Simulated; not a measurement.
**Hf6Si: from a guess to a relaxed structure**

Where does this trial cell of Hf6Si go when cell and atoms are let free?

Computed with an electronic-structure code (DFT PBE, scalar-relativistic, plane waves, PAW, unless a step's input says otherwise).

## Step 1: Starting point

The structure is cubic, space group Pm-3m (No. 221). Conventional cell: a = 4.955 Å, b = 4.955 Å, c = 4.955 Å, α = 90.00°, β = 90.00°, γ = 90.00°. Around Hf (site symmetry 4mm) lie 5 Hf at 1.97 to 2.11 Å. Si (site symmetry m-3m) has 24 Hf at 3.64 Å as nearest neighbours.

As a file:

```cif
data_structure
_symmetry_space_group_name_H-M 'Pm-3m'
_symmetry_Int_Tables_number 221
_cell_length_a 4.9548
_cell_length_b 4.9548
_cell_length_c 4.9548
_cell_angle_alpha 90.000
_cell_angle_beta 90.000
_cell_angle_gamma 90.000
_cell_volume 121.64
loop_
_atom_site_label
_atom_site_type_symbol
_atom_site_symmetry_multiplicity
_atom_site_Wyckoff_symbol
_atom_site_fract_x
_atom_site_fract_y
_atom_site_fract_z
_atom_site_occupancy
Hf1 Hf 6 e 0.00000 0.00000 0.69930 1
Si1 Si 1 b 0.50000 0.50000 0.50000 1
```

Recipe of the guess: species swapped into a database cell of CeB6 (Pm-3m, No. 221), with Si on the Ce sites and Hf on the B sites. Lengths come from tabulated atomic sizes and are only a guess.

## Step 2: Probe: one point on a coarse mesh

input.yaml

```yaml
crystal:
  lattice:
    - [4.95475033, 0.0, 0.0]
    - [0.0, 4.95475033, 0.0]
    - [0.0, 0.0, 4.95475033]
  atoms:
    - { symbol: Hf, position: [0.0, 0.0, 0.69929504] }
    - { symbol: Hf, position: [0.0, 0.0, 0.30070496] }
    - { symbol: Hf, position: [0.0, 0.69929504, 0.0] }
    - { symbol: Hf, position: [0.0, 0.30070496, 0.0] }
    - { symbol: Hf, position: [0.30070496, 0.0, 0.0] }
    - { symbol: Hf, position: [0.69929504, 0.0, 0.0] }
    - { symbol: Si, position: [0.5, 0.5, 0.5] }
basis:
  ecutwfc: 420
kpoints:
  mp_grid: { grid: [4, 4, 4] }
hamiltonian:
  xc: pbe
scf:
  occupations: { method: gaussian, width: 0.1 }
  lower_state_search: "off"
output:
  forces: true
  stress: true
  eigenvalues: true
```

On the command line:

```
dft run input.yaml --threads 1 --pin off --max-ram 2048MiB --backend cpu --events-out ev --progress --plain --runs-dir out
```

The program printed (excerpt; [...] marks lines left out):

```text
[...]
SCF converged after 9 iterations
Free energy (F): -94901.638755 eV
[...]
E sigma→0 (E₀):  -94901.628160 eV
Entropy (-TS):   -0.021191 eV (-3.027 meV/atom)
Fermi energy:    22.483956 eV
[...]
--- Forces (eV/Å), atoms counted from 1 ---
  atom   1  Hf     0.00000000     0.00000000   -18.02353795
  atom   2  Hf     0.00000000     0.00000000    18.02353795
  atom   3  Hf     0.00000000   -18.02353795     0.00000000
  atom   4  Hf    -0.00000000    18.02353795     0.00000000
  atom   5  Hf    18.02353795     0.00000000     0.00000000
  atom   6  Hf   -18.02353795    -0.00000000     0.00000000
  atom   7  Si     0.00000000    -0.00000000     0.00000000
[...]
--- Stress (GPa, compression-positive) ---
      170.851068       0.000000       0.000000
        0.000000     170.851068       0.000000
        0.000000       0.000000     170.851068
  P = ⅓ Tr σ = 170.8511 GPa (1708.511 kbar)
--- Band table (eV; the first three rows and the last of 10) ---
[...]
```

Run time: 21 s. Hardware: 1 thread of Arm Neoverse V1, shared host; peak memory 0.43 GiB.

From the probe: pressure 170.9 GPa, largest force 18.02 eV/Å, gap on this mesh none (metal). A cheap, loose relaxation comes first.

## Step 3: A loose first relaxation

Changes to input.yaml since step 2:

```diff
@@ -26 +26,6 @@
   eigenvalues: true
+relax:
+  adjacent_minimum: "off"
+  f_tol: 0.04
+  max_steps: 70
+  cell: { stress_tol: 0.4 }
```

On the command line:

```
dft run input.yaml --threads 1 --pin off --max-ram 2048MiB --backend cpu --events-out ev --progress --plain --runs-dir out
```

The program printed:

```text
Warning: RAYON_NUM_THREADS=1 ignored (pool sized by the plan → 1); use --threads N
Engine: dft, aarch64-unknown-linux-gnu
Pseudopotentials: kind: paw
Pseudopotential: Hf, paw, valence charge 26, recommended cutoff 420 eV (normal), Hf.paw
Pseudopotential: Si, paw, valence charge 4, recommended cutoff 420 eV (normal), Si.paw
Functional definition: PBE
  parameter kappa = 0.804
  parameter beta = 0.06672455060314922
  exchange = pbe_x(kappa = kappa, mu = beta*pi^2/3)
  correlation = pbe_c(beta = beta)
Crystal: 7 atoms, lattice volume = 121.637 Å³
Basis set: ecut = 420 eV, 2373 PW (Γ), exchange–correlation on 72×72×72 points (8 copies of the dense FFT grid, shifted against one another)
Bands: 96, of which v1, the nominal top of the filled ones, is band 80 counted from 1 (79 counted from 0)
Symmetry: 48 space group operations
Space group: Pm-3m (ITA 221), of the structure as read, at distance tolerance 5.0e-5 Å
k-points: 10 of 64
Non-local potential: Hf, projectors of the file, l = 0: 3, l = 1: 2, l = 2: 2, l = 3: 3
Non-local potential: Si, projectors of the file, l = 0: 2, l = 1: 2, l = 2: 2
PAW form: soft (Blöchl's): semilocal exchange-correlation on the pseudo side does not see the compensation charge
PAW one-centre angular grid: Hf, 590 points (default); XC on 64 Gauss nodes
PAW one-centre angular grid: Si, 110 points (default); XC on 64 Gauss nodes
Initial density: superposition of atomic densities (neutral atoms: chi_scale 0, normalization atom), corrected by the library's trained network
Initial wavefunctions: pseudopotential atomic-orbital guess
Functional: x = pbe(κ = 0.804, μ = 0.2195149727645171), c = pbe(β = 0.06672455060314922)
SCF iter   1: F=—  HF=-94903.265047 eV  |F-HF|=—  |Δ(HF+E_count)|=         —  Δρ=6.38e-2  dr2=6.04e0  ethr=1.77e-3  ⟨swp⟩=8.6  Hψ=5154  notcnv=0  defer=3
preconditioner: auto → LDOS  [metal: Δε(μ)=0.047 eV  Ē_g=18.054 eV  σ=0.100 eV  W_gap=0.26  n_scr=56 (ndim 8)  ℏωp=41.0 eV  f_vac=0.070  D(μ)=5.75/eV (n_scr^D=56)  β→1.0]
SCF iter   2: F=—  HF=-94901.749175 eV  |F-HF|=—  |Δ(HF+E_count)|=    1.52e0  Δρ=2.33e-2  dr2=8.24e-1  ethr=1.77e-3  ⟨swp⟩=4.6  Hψ=2183  notcnv=0  defer=68
SCF iter   3: F=—  HF=-94901.737323 eV  |F-HF|=—  |Δ(HF+E_count)|=   1.19e-2  Δρ=1.48e-2  dr2=4.17e-1  ethr=5.15e-4  ⟨swp⟩=3.9  Hψ=2011  notcnv=0  defer=68
SCF iter   4: F=—  HF=-94901.634825 eV  |F-HF|=—  |Δ(HF+E_count)|=   1.02e-1  Δρ=2.16e-3  dr2=6.67e-3  ethr=2.61e-4  ⟨swp⟩=3.5  Hψ=2206  notcnv=0  defer=68
SCF iter   5: F=—  HF=-94901.640052 eV  |F-HF|=—  |Δ(HF+E_count)|=   5.23e-3  Δρ=1.12e-3  dr2=1.38e-3  ethr=4.17e-6  ⟨swp⟩=4.4  Hψ=2242  notcnv=0  defer=64
SCF iter   6: F=—  HF=-94901.638723 eV  |F-HF|=—  |Δ(HF+E_count)|=   1.33e-3  Δρ=3.89e-4  dr2=1.92e-4  ethr=8.62e-7  ⟨swp⟩=3.5  Hψ=2345  notcnv=0  defer=61
SCF iter   7: F=—  HF=-94901.638801 eV  |F-HF|=—  |Δ(HF+E_count)|=   7.82e-5  Δρ=6.12e-5  dr2=6.56e-6  ethr=1.20e-7  ⟨swp⟩=3.2  Hψ=1831  notcnv=0  defer=61
SCF iter   8: F=—  HF=-94901.638756 eV  |F-HF|=—  |Δ(HF+E_count)|=   4.52e-5  Δρ=1.26e-5  dr2=1.08e-7  ethr=4.10e-9  ⟨swp⟩=8.2  Hψ=3075  notcnv=0  defer=61
SCF iter   9: F=-94901.638755 eV  HF=-94901.638755 eV  |F-HF|=2.23e-9  |Δ(HF+E_count)|=   4.88e-7  Δρ=2.16e-6  dr2=2.42e-9  ethr=1.00e-12  ⟨swp⟩=7.4  Hψ=20907  notcnv=0
SCF 1 converged in 9 iterations: F = -94901.638755 eV  dr2 = 2.42e-9
relax step   1: F+E_penalty+E_count = -94901.63875514 eV  Δ(F+E_penalty+E_count) = +0.000e0 eV  max|allowed force component| = 1.802e1 eV/Å  Δτ_max = 0.0000 Å  P = +170.851 GPa  Ω = 121.637 Å³  (9 SCF iters, dr2 threshold 1.00e-7 eV, accepted)
[... from here on, the SCF cycles and remarks between the steps are left out ...]
relax step   2: F+E_penalty+E_count = -94920.14472554 eV  Δ(F+E_penalty+E_count) = -1.851e1 eV  max|allowed force component| = 2.684e0 eV/Å  Δτ_max = 0.0712 Å  P = +100.762 GPa  Ω = 140.790 Å³  energy of the carried Pulay correction = -1.358e-1 eV  (9 SCF iters, dr2 threshold 7.00e-7 eV, accepted)
relax step   3: F+E_penalty+E_count = -94930.08638198 eV  Δ(F+E_penalty+E_count) = -9.942e0 eV  max|allowed force component| = 1.656e0 eV/Å  Δτ_max = 0.0199 Å  P = +60.168 GPa  Ω = 161.327 Å³  energy of the carried Pulay correction = -2.612e-1 eV  (9 SCF iters, dr2 threshold 7.00e-7 eV, accepted)
relax step   4: F+E_penalty+E_count = -94936.52391863 eV  Δ(F+E_penalty+E_count) = -6.438e0 eV  max|allowed force component| = 2.178e-1 eV/Å  Δτ_max = 0.0045 Å  P = +35.074 GPa  Ω = 183.749 Å³  energy of the carried Pulay correction = -3.792e-1 eV  (9 SCF iters, dr2 threshold 7.00e-7 eV, accepted)
relax step   5: F+E_penalty+E_count = -94940.29064091 eV  Δ(F+E_penalty+E_count) = -3.767e0 eV  max|allowed force component| = 2.208e-1 eV/Å  Δτ_max = 0.0065 Å  P = +15.790 GPa  Ω = 208.832 Å³  energy of the carried Pulay correction = -4.929e-1 eV  (8 SCF iters, dr2 threshold 7.00e-7 eV, accepted)
relax step   6: F+E_penalty+E_count = -94941.40966961 eV  Δ(F+E_penalty+E_count) = -1.119e0 eV  max|allowed force component| = 6.538e-1 eV/Å  Δτ_max = 0.0091 Å  P = -1.254 GPa  Ω = 235.425 Å³  energy of the carried Pulay correction = -5.968e-1 eV  (8 SCF iters, dr2 threshold 7.00e-7 eV, accepted)
relax step   7: F+E_penalty+E_count = -94941.43193559 eV  Δ(F+E_penalty+E_count) = -2.227e-2 eV  max|allowed force component| = 4.258e-1 eV/Å  Δτ_max = 0.0023 Å  P = -0.090 GPa  Ω = 233.766 Å³  energy of the carried Pulay correction = -5.908e-1 eV  (6 SCF iters, dr2 threshold 7.00e-7 eV, accepted)
relax step   8: F+E_penalty+E_count = -94941.44086866 eV  Δ(F+E_penalty+E_count) = -8.933e-3 eV  max|allowed force component| = 2.260e-2 eV/Å  Δτ_max = 0.0060 Å  P = +0.063 GPa  Ω = 234.029 Å³  energy of the carried Pulay correction = -5.918e-1 eV  (5 SCF iters, dr2 threshold 7.00e-7 eV, accepted)
relax step   9: F+E_penalty+E_count = -94943.78605011 eV  Δ(F+E_penalty+E_count) = -2.345e0 eV  max|allowed force component| = 3.370e-2 eV/Å  Δτ_max = 0.0000 Å  P = +12.419 GPa  Ω = 234.029 Å³  stress off target by 1.24e1 GPa  SCF on the basis re-selected at this cell (its energy is not comparable with the rows above)  (9 SCF iters)
relax step  10: F+E_penalty+E_count = -94945.40806145 eV  Δ(F+E_penalty+E_count) = -1.622e0 eV  max|allowed force component| = 5.278e-1 eV/Å  Δτ_max = 0.0140 Å  P = +5.700 GPa  Ω = 263.404 Å³  energy of the carried Pulay correction = -9.304e-3 eV  (10 SCF iters, dr2 threshold 7.00e-7 eV, accepted)
relax step  11: F+E_penalty+E_count = -94946.23991187 eV  Δ(F+E_penalty+E_count) = -8.319e-1 eV  max|allowed force component| = 5.585e-1 eV/Å  Δτ_max = 0.0266 Å  P = +1.985 GPa  Ω = 295.139 Å³  energy of the carried Pulay correction = -2.161e-2 eV  (9 SCF iters, dr2 threshold 7.00e-7 eV, accepted)
relax step  12: F+E_penalty+E_count = -94946.50636220 eV  Δ(F+E_penalty+E_count) = -2.665e-1 eV  max|allowed force component| = 3.478e-1 eV/Å  Δτ_max = 0.0528 Å  P = +0.443 GPa  Ω = 329.325 Å³  energy of the carried Pulay correction = -3.687e-2 eV  (9 SCF iters, dr2 threshold 7.00e-7 eV, accepted)
relax step  13: F+E_penalty+E_count = -94946.51885229 eV  Δ(F+E_penalty+E_count) = -1.249e-2 eV  max|allowed force component| = 6.810e-2 eV/Å  Δτ_max = 0.0106 Å  P = -0.092 GPa  Ω = 329.664 Å³  energy of the carried Pulay correction = -3.701e-2 eV  (7 SCF iters, dr2 threshold 7.00e-7 eV, accepted)
relax step  14: F+E_penalty+E_count = -94946.51942828 eV  Δ(F+E_penalty+E_count) = -5.760e-4 eV  max|allowed force component| = 8.741e-3 eV/Å  Δτ_max = 0.0019 Å  P = +0.011 GPa  Ω = 329.531 Å³  energy of the carried Pulay correction = -3.696e-2 eV  (5 SCF iters, dr2 threshold 2.90e-7 eV, accepted)
relax step  15: F+E_penalty+E_count = -94946.59026329 eV  Δ(F+E_penalty+E_count) = -7.084e-2 eV  max|allowed force component| = 7.010e-3 eV/Å  Δτ_max = 0.0000 Å  P = +0.363 GPa  Ω = 329.531 Å³  stress off target by 3.63e-1 GPa  SCF on the basis re-selected at this cell (its energy is not comparable with the rows above)  (7 SCF iters)
basis re-selected at this cell: Δ(F+E_penalty+E_count) = -7.084e-2 eV, ΔP = +0.352 GPa vs the last step (what re-selecting the basis moved, of the pressure what is left beyond the Pulay correction that the steps carried, after the strain that the cell walked since its last selection, with what the two solves' SCF thresholds leave and, on support functions, any second-order correction that the steps lacked; it is no measure of the basis error at this ecutwfc). The dense FFT grid was sized anew with the basis: this SCF ran on 48×48×48 points, the steps before it on 45×45×45, so part of this shift can come from that change (see relax.cell in the input reference). This SCF's stress stands 3.63e-1 GPa from its target on what of the cell is left free (relax.cell.stress_tol is 4.00e-1 GPa) and its largest allowed force component is 7.01e-3 eV/Å (relax.f_tol is 4.00e-2 eV/Å): within both
SCF converged after 7 iterations
Free energy (F): -94946.590263 eV
Harris-Foulkes:  -94946.590263 eV  (|F-HF|=6.46e-9)
Internal energy: -94946.530351 eV  (E = F + TS)
E sigma→0 (E₀):  -94946.560307 eV
Entropy (-TS):   -0.059912 eV (-8.559 meV/atom)
Fermi energy:    6.290997 eV
--- Per-component energies (eV) ---
  E_band       = -1863.052377
  E_kinetic    = 2593.646943
  E_local      = -60325.090340  (includes V_loc(G=0)·N_el)
  E_nonlocal   = -7437.445537
  E_hartree    = 28212.375746
  E_xc         = -1848.360787
  E_vxc        = -1632.621688  (∫ρ·V_xc dr)
  E_paw        = -42084.092215  (= ΣΔE_a)
  E_vpaw       = 8513.703204  (= ΣTr[D̂ρ^β])
  E_aug_tail   = 0.000001  (compensation charges beyond the density's cutoff)
  E_ewald      = -14057.564163
  E_smearing   = -0.059912  (= −TS)
  E_closure    = 0.000000  (closes the sum)
  Σ components = -94946.590263   (vs F -94946.590263, Δ=0.00e0)
--- Forces (eV/Å), atoms counted from 1 ---
  atom   1  Hf    -0.00000000     0.00000000     0.00701014
  atom   2  Hf     0.00000000    -0.00000000    -0.00701014
  atom   3  Hf     0.00000000     0.00701014    -0.00000000
  atom   4  Hf    -0.00000000    -0.00701014     0.00000000
  atom   5  Hf    -0.00701014    -0.00000000    -0.00000000
  atom   6  Hf     0.00701014     0.00000000     0.00000000
  atom   7  Si     0.00000000    -0.00000000    -0.00000000
  max |Σ_I F_I| component: 2.66e-17 eV/Å
--- Stress (GPa, compression-positive) ---
        0.363125       0.000000      -0.000000
        0.000000       0.363125       0.000000
       -0.000000       0.000000       0.363125
  P = ⅓ Tr σ = 0.3631 GPa (3.631 kbar)
--- Band table (eV; the first three rows and the last of 10) ---
  k-point 0: bands = ["-55.5544", "-55.4414", "-55.4414", "-55.4414", "-55.4332", "-55.4332", "-25.0384", "-24.4875", "-24.4875", "-24.4875", "-24.4531", "-24.4531", "-24.4531", "-24.1324", "-24.1324", "-24.1324", "-24.1262", "-24.1262", "-23.8302", "-23.8302", "-23.8302", "-23.7094", "-23.7094", "-23.7094", "-5.5191", "-5.4873", "-5.4873", "-5.4872", "-5.4872", "-5.4872", "-5.4824", "-5.4824", "-5.4824", "-5.4718", "-5.4698", "-5.4698", "-5.4698", "-5.4656", "-5.4656", "-5.4656", "-5.4625", "-5.4625", "-5.4625", "-5.4498", "-5.4498", "-5.4498", "-5.4480", "-5.4480", "-5.4480", "-5.4377", "-5.4377", "-5.4190", "-5.4190", "-5.4190", "-5.4172", "-5.4172", "-5.4172", "-5.4109", "-5.4109", "-5.4109", "-5.3968", "-5.3968", "-5.3916", "-5.3854", "-5.3854", "-5.3854", "-0.1069", "1.2633", "4.1526", "4.8407", "4.8407", "4.8407", "4.9746", "4.9746", "5.8886", "5.9717", "5.9717", "5.9717", "6.0264", "6.0264", "6.0264", "6.8065", "6.8065", "7.1980", "7.1980", "7.1980", "7.4444", "7.4444", "7.4444", "7.9510", "7.9510", "7.9510", "8.6876", "8.6876", "8.6876", "9.0736"]
[... 3 lines left out ...]
--- Relaxed structure (13 steps of the walk, 13 accepted, 2 SCFs on fresh bases) ---
  F+E_penalty+E_count = -94946.59026329 eV   max|allowed force component| = 7.010e-3 eV/Å   (the final SCF, on the basis selected at the relaxed cell)
  cell:  # Å, volume = 329.5310 Å³
    - [6.907147635289055, 1.1070084826175799e-32, 3.970224333273271e-33]
    - [1.4279968066821192e-32, 6.907147635289055, 0.0]
    - [1.915899059260219e-33, 1.0271626370065257e-33, 6.907147635289055]
  atoms:
    - { symbol: Hf, position: [-2.5008085465454556e-19, 2.3132479055545443e-19, 0.7099482814522218] }
    - { symbol: Hf, position: [-2.500808546545455e-19, 2.313247905554545e-19, 0.29005171854777817] }
    - { symbol: Hf, position: [-2.500808546545459e-19, 0.7099482814522218, -1.6880457689181822e-19] }
    - { symbol: Hf, position: [-2.5008085465454527e-19, 0.29005171854777817, -1.6880457689181805e-19] }
    - { symbol: Hf, position: [0.29005171854777817, 2.313247905554546e-19, -1.6880457689181795e-19] }
    - { symbol: Hf, position: [0.7099482814522218, 2.313247905554545e-19, -1.6880457689181812e-19] }
    - { symbol: Si, position: [0.5, 0.5, 0.5] }
```

It took 3.9 min on 1 thread of Arm Neoverse V1, shared host; peak memory 0.64 GiB.

Relaxation path:

| step | E - E(step 1) (eV/cell) | largest force component (eV/Å) | pressure (GPa) | volume (Å³) |
| --- | --- | --- | --- | --- |
| 1 | 0.0000 | 18.0235 | 170.85 | 121.64 |
| 2 | -18.5060 | 2.6843 | 100.76 | 140.79 |
| 3 | -28.4476 | 1.6558 | 60.17 | 161.33 |
| 4 | -34.8852 | 0.2178 | 35.07 | 183.75 |
| 5 | -38.6519 | 0.2208 | 15.79 | 208.83 |
| 6 | -39.7709 | 0.6538 | -1.25 | 235.43 |
| 7 | -39.7932 | 0.4258 | -0.09 | 233.77 |
| 8 | -39.8021 | 0.0226 | 0.06 | 234.03 |
| 9 | -42.1473 | 0.0337 | 12.42 | 234.03 |
| 10 | -43.7693 | 0.5278 | 5.70 | 263.40 |
| 11 | -44.6012 | 0.5585 | 1.99 | 295.14 |
| 12 | -44.8676 | 0.3478 | 0.44 | 329.33 |
| 13 | -44.8801 | 0.0681 | -0.09 | 329.66 |
| 14 | -44.8807 | 0.0087 | 0.01 | 329.53 |
| 15 | -44.9515 | 0.0070 | 0.36 | 329.53 |

Step 1 is the start. Steps 9, 15 each repeat the geometry before them on a plane-wave basis chosen anew, so the energy can jump there without any move.

|  | before | after | change |
| --- | --- | --- | --- |
| a (Å) | 4.955 | 6.907 | +39.4 % |
| b (Å) | 4.955 | 6.907 | +39.4 % |
| c (Å) | 4.955 | 6.907 | +39.4 % |
| volume (Å³/atom) | 17.38 | 47.08 | +170.9 % |
| shortest distance (Å) | 1.975 | 2.833 | +43.5 % |
| space group (0.01 Å) | Pm-3m | Pm-3m | same |

Forces and stress were held to the start's 48 operations: a distortion of lower symmetry was not tested.

[end of part 1 of 3]
